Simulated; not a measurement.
# K2CO3: one candidate structure

Aim: relax K2CO3 from this start, structure listed in a database for this formula (C2/c, No. 15), and see where it ends.

Computed with an electronic-structure code (DFT PBE, scalar-relativistic, plane waves, PAW, unless a step's input says otherwise).

1 further run of the same task is left out (it didn't finish).

## (1) The starting structure

It takes space group C2/c (No. 15, monoclinic). The conventional cell has a = 5.596 Å, b = 10.029 Å, c = 6.706 Å, α = 90.00°, β = 101.02°, γ = 90.00°. K (site symmetry 2) is surrounded by 8 O at 2.82 to 2.97 Å. K (site symmetry -1) has 6 O at 2.62 to 2.72 Å as nearest neighbours. Around C (site symmetry 2) lie 3 O at 1.30 Å. O (site symmetry 1) is surrounded by 1 C at 1.30 Å. O (site symmetry 2) is surrounded by 1 C at 1.30 Å.

Structure file:

```cif
data_structure
_symmetry_space_group_name_H-M 'P 1'
_symmetry_Int_Tables_number 1
_cell_length_a 5.7423
_cell_length_b 5.7423
_cell_length_c 6.7060
_cell_angle_alpha 95.344
_cell_angle_beta 95.344
_cell_angle_gamma 121.681
_cell_volume 184.71
loop_
_atom_site_label
_atom_site_type_symbol
_atom_site_fract_x
_atom_site_fract_y
_atom_site_fract_z
_atom_site_occupancy
K1 K 0.33451 0.66549 0.75000 1
K2 K 0.66549 0.33451 0.25000 1
K3 K 0.00000 0.00000 0.50000 1
K4 K 0.00000 0.00000 0.00000 1
C1 C 0.33238 0.66762 0.25000 1
C2 C 0.66762 0.33238 0.75000 1
O1 O 0.77578 0.56901 0.68695 1
O2 O 0.79686 0.20314 0.75000 1
O3 O 0.20314 0.79686 0.25000 1
O4 O 0.22422 0.43099 0.31305 1
O5 O 0.43099 0.22422 0.81305 1
O6 O 0.56901 0.77578 0.18695 1
```

## (2) Quick check of gap, pressure and forces

File input.yaml:

```yaml
crystal:
  lattice:
    - [2.797931238, -5.01458379, 0.0]
    - [2.797931238, 5.01458379, 0.0]
    - [-1.2818407465, 0.0, 6.5823425275]
  atoms:
    - { symbol: K, position: [0.3345068, 0.6654932, 0.75] }
    - { symbol: K, position: [0.6654932, 0.3345068, 0.25] }
    - { symbol: K, position: [0.0, 0.0, 0.5] }
    - { symbol: K, position: [0.0, 0.0, 0.0] }
    - { symbol: C, position: [0.33237716, 0.66762284, 0.25] }
    - { symbol: C, position: [0.66762284, 0.33237716, 0.75] }
    - { symbol: O, position: [0.77577675, 0.56901181, 0.68695257] }
    - { symbol: O, position: [0.79686203, 0.20313797, 0.75] }
    - { symbol: O, position: [0.20313797, 0.79686203, 0.25] }
    - { symbol: O, position: [0.22422325, 0.43098819, 0.31304743] }
    - { symbol: O, position: [0.43098819, 0.22422325, 0.81304743] }
    - { symbol: O, position: [0.56901181, 0.77577675, 0.18695257] }
basis:
  ecutwfc: 420
kpoints:
  mp_grid: { grid: [4, 4, 4] }
hamiltonian:
  xc: pbe
scf:
  occupations: { method: gaussian, width: 0.1 }
  lower_state_search: "off"
output:
  forces: true
  stress: true
  eigenvalues: true
```

The run is started by

```bash
dft run input.yaml --threads 1 --pin off --max-ram 2560MiB --backend cpu --events-out ev --progress --plain --runs-dir out
```

What it wrote:

```text
Warning: RAYON_NUM_THREADS=1 ignored (pool sized by the plan → 1); use --threads N
Engine: dft, aarch64-unknown-linux-gnu
Pseudopotentials: kind: paw
Pseudopotential: K, paw, valence charge 9, recommended cutoff 420 eV (normal), K.paw
Pseudopotential: C, paw, valence charge 4, recommended cutoff 420 eV (normal), C.paw
Pseudopotential: O, paw, valence charge 6, recommended cutoff 420 eV (normal), O.paw
Functional definition: PBE
  parameter kappa = 0.804
  parameter beta = 0.06672455060314922
  exchange = pbe_x(kappa = kappa, mu = beta*pi^2/3)
  correlation = pbe_c(beta = beta)
Crystal: 12 atoms, lattice volume = 184.707 Å³
Basis set: ecut = 420 eV, 3601 PW (Γ), exchange–correlation on 80×80×90 points (8 copies of the dense FFT grid, shifted against one another)
Bands: 52, of which v1, the nominal top of the filled ones, is band 40 counted from 1 (39 counted from 0)
Symmetry: 4 space group operations
Space group: C2/c (ITA 15), of the structure as read, at distance tolerance 5.7e-5 Å
k-points: 24 of 64
Non-local potential: K, projectors of the file, l = 0: 3, l = 1: 2, l = 2: 2
Non-local potential: C, projectors of the file, l = 0: 2, l = 1: 2, l = 2: 1
Non-local potential: O, projectors of the file, l = 0: 2, l = 1: 2, l = 2: 1
PAW form: soft (Blöchl's): semilocal exchange-correlation on the pseudo side does not see the compensation charge
PAW one-centre angular grid: K, 110 points (default); XC on 64 Gauss nodes
PAW one-centre angular grid: C, 110 points (default); XC on 64 Gauss nodes
PAW one-centre angular grid: O, 110 points (default); XC on 64 Gauss nodes
Initial density: superposition of atomic densities (neutral atoms: chi_scale 0, normalization atom), corrected by the library's trained network
Initial wavefunctions: pseudopotential atomic-orbital guess
Functional: x = pbe(κ = 0.804, μ = 0.2195149727645171), c = pbe(β = 0.06672455060314922)
SCF iter   1: F=—  HF=-10064.038661 eV  |F-HF|=—  |Δ(HF+E_count)|=         —  Δρ=1.14e-3  dr2=1.14e-3  ethr=1.77e-3  ⟨swp⟩=9.4  Hψ=6028  notcnv=0  defer=2
preconditioner: auto → Resta (q_TF=auto, 2.373 Å⁻¹)  ε∞=3.1  [insulator: Δε(μ)=4.130 eV  Ē_g=16.124 eV  σ=0.100 eV  W_gap=1.00  n_scr=42 (ndim 8)  ℏωp=23.2 eV  f_vac=0.087  D(μ)=0.00/eV (n_scr^D=0)  ε∞_Penn≈3.1]
SCF iter   2: F=—  HF=-10064.039158 eV  |F-HF|=—  |Δ(HF+E_count)|=   4.97e-4  Δρ=6.01e-4  dr2=2.82e-4  ethr=1.42e-6  ⟨swp⟩=3.0  Hψ=2563  notcnv=0  defer=2
SCF iter   3: F=—  HF=-10064.039895 eV  |F-HF|=—  |Δ(HF+E_count)|=   7.36e-4  Δρ=2.75e-4  dr2=7.94e-5  ethr=3.52e-7  ⟨swp⟩=2.4  Hψ=1741  notcnv=0
automatic band count: iteration 3 solves 49 bands in place of 52: the levels show a gap, and the empty bands left out lie too high to hold charge; the band table lists the bands solved (type scf.n_extra_bands for more)
SCF iter   4: F=—  HF=-10064.040192 eV  |F-HF|=—  |Δ(HF+E_count)|=   2.97e-4  Δρ=7.83e-5  dr2=7.71e-6  ethr=9.93e-8  ⟨swp⟩=2.0  Hψ=1903  notcnv=0
SCF iter   5: F=—  HF=-10064.040193 eV  |F-HF|=—  |Δ(HF+E_count)|=   1.36e-6  Δρ=2.61e-5  dr2=1.20e-6  ethr=9.64e-9  ⟨swp⟩=2.0  Hψ=1614  notcnv=0
SCF iter   6: F=—  HF=-10064.040194 eV  |F-HF|=—  |Δ(HF+E_count)|=   1.03e-6  Δρ=7.32e-6  dr2=1.16e-7  ethr=1.49e-9  ⟨swp⟩=2.7  Hψ=1880  notcnv=0
SCF iter   7: F=-10064.040194 eV  HF=-10064.040194 eV  |F-HF|=1.48e-8  |Δ(HF+E_count)|=   7.34e-8  Δρ=4.55e-6  dr2=2.97e-8  ethr=1.25e-10  ⟨swp⟩=9.5  Hψ=5084  notcnv=0
SCF 1 converged in 7 iterations: F = -10064.040194 eV  dr2 = 2.97e-8
SCF converged after 7 iterations
Free energy (F): -10064.040194 eV
Harris-Foulkes:  -10064.040194 eV  (|F-HF|=1.48e-8)
Internal energy: -10064.040194 eV  (E = F + TS)
E sigma→0 (E₀):  -10064.040194 eV
Fermi energy:    6.369681 eV
--- Per-component energies (eV) ---
  E_band       = -529.079275
  E_kinetic    = 2258.682165
  E_local      = -4918.551636  (includes V_loc(G=0)·N_el)
  E_nonlocal   = 393.429296
  E_hartree    = 1714.557568
  E_xc         = -1082.040452
  E_vxc        = -1346.654645  (∫ρ·V_xc dr)
  E_paw        = -4275.997976  (= ΣΔE_a)
  E_vpaw       = -345.119235  (= ΣTr[D̂ρ^β])
  E_aug_tail   = 0.014819  (compensation charges beyond the density's cutoff)
  E_ewald      = -4154.133977
  E_smearing   = -0.000000  (= −TS)
  E_closure    = -0.000000  (closes the sum)
  Σ components = -10064.040194   (vs F -10064.040194, Δ=0.00e0)
--- Forces (eV/Å), atoms counted from 1 ---
  atom   1  K      0.00000000     0.01793334     0.00000000
  atom   2  K      0.00000000    -0.01793334     0.00000000
  atom   3  K      0.00000000     0.00000000     0.00000000
  atom   4  K      0.00000000     0.00000000    -0.00000000
  atom   5  C      0.00000000     0.02770095    -0.00000000
  atom   6  C      0.00000000    -0.02770095     0.00000000
  atom   7  O      0.13407966     0.08600606    -0.06011897
  atom   8  O      0.00000000    -0.17574564     0.00000000
  atom   9  O      0.00000000     0.17574564    -0.00000000
  atom  10  O     -0.13407966    -0.08600606     0.06011897
  atom  11  O     -0.13407966     0.08600606     0.06011897
  atom  12  O      0.13407966    -0.08600606    -0.06011897
  max |Σ_I F_I| component: 1.39e-17 eV/Å
--- Stress (GPa, compression-positive) ---
        2.592636       0.000000      -0.217183
        0.000000       2.636886      -0.000000
       -0.217186      -0.000000       2.286593
  P = ⅓ Tr σ = 2.5054 GPa (25.054 kbar)
--- Band table (eV; the first three rows and the last of 24) ---
  k-point 0: bands = ["-24.2780", "-24.2471", "-24.0918", "-24.0240", "-17.2046", "-17.2006", "-14.0891", "-14.0861", "-14.0734", "-14.0615", "-8.1493", "-8.0008", "-7.9406", "-7.8629", "-7.8012", "-7.7895", "-7.7869", "-7.5963", "-7.5836", "-7.4752", "-7.4461", "-7.2891", "-3.3051", "-2.8099", "-1.4680", "-1.4618", "-1.4052", "-1.2072", "-1.1851", "-1.0107", "2.4812", "2.4915", "2.5265", "2.6325", "2.7643", "2.7691", "2.8973", "2.9299", "4.2841", "4.3052", "8.4337", "9.8502", "10.0456", "10.9860", "11.3630", "11.4418", "11.6891", "11.9884", "12.2992"]
  k-point 1: bands = ["-24.2725", "-24.2508", "-24.0829", "-24.0349", "-17.2051", "-17.2023", "-14.0894", "-14.0858", "-14.0686", "-14.0618", "-8.0439", "-7.9976", "-7.9533", "-7.8464", "-7.8058", "-7.8051", "-7.7857", "-7.5767", "-7.5750", "-7.4743", "-7.4710", "-7.4104", "-3.2221", "-2.8744", "-1.4274", "-1.4248", "-1.3928", "-1.2311", "-1.2162", "-1.1100", "2.5001", "2.5115", "2.5774", "2.6184", "2.7447", "2.7888", "2.8939", "2.9200", "4.2853", "4.2996", "8.8055", "9.7830", "9.9695", "11.1964", "11.2390", "11.3758", "11.7681", "12.0529", "12.0762"]
  k-point 2: bands = ["-24.2607", "-24.2607", "-24.0600", "-24.0600", "-17.2048", "-17.2048", "-14.0874", "-14.0874", "-14.0631", "-14.0631", "-7.9865", "-7.9865", "-7.8304", "-7.8304", "-7.8041", "-7.8041", "-7.7384", "-7.7384", "-7.5619", "-7.5619", "-7.4627", "-7.4627", "-3.0393", "-3.0393", "-1.3706", "-1.3706", "-1.2954", "-1.2954", "-1.2668", "-1.2668", "2.5252", "2.5252", "2.6191", "2.6191", "2.7620", "2.7620", "2.9014", "2.9014", "4.2903", "4.2903", "9.5385", "9.5385", "10.2004", "10.2004", "11.4217", "11.4217", "12.0644", "12.0644", "12.4726"]
  k-point 23: bands = ["-24.2533", "-24.2533", "-24.0657", "-24.0657", "-17.2148", "-17.2148", "-14.0917", "-14.0917", "-14.0760", "-14.0760", "-7.9314", "-7.9314", "-7.8472", "-7.8472", "-7.7989", "-7.7989", "-7.6406", "-7.6406", "-7.5820", "-7.5820", "-7.4806", "-7.4806", "-2.9617", "-2.9617", "-1.4293", "-1.4293", "-1.2871", "-1.2871", "-1.2684", "-1.2684", "2.2913", "2.2913", "2.6140", "2.6140", "2.7389", "2.7389", "2.8058", "2.8058", "4.0875", "4.0875", "9.7720", "9.7720", "11.0415", "11.0415", "11.4661", "11.4661", "11.9370", "11.9370", "12.4249"]
```

Run time: 13 s. Hardware: 1 thread of Arm Neoverse V1, shared host; peak memory 0.47 GiB.

The probe gives pressure 2.5 GPa, largest force 0.18 eV/Å, gap on this mesh 4.13 eV. By this gap the next run takes a mesh of 6×6×4 and a smearing of 0.02 eV.

[end of part 1 of 3]
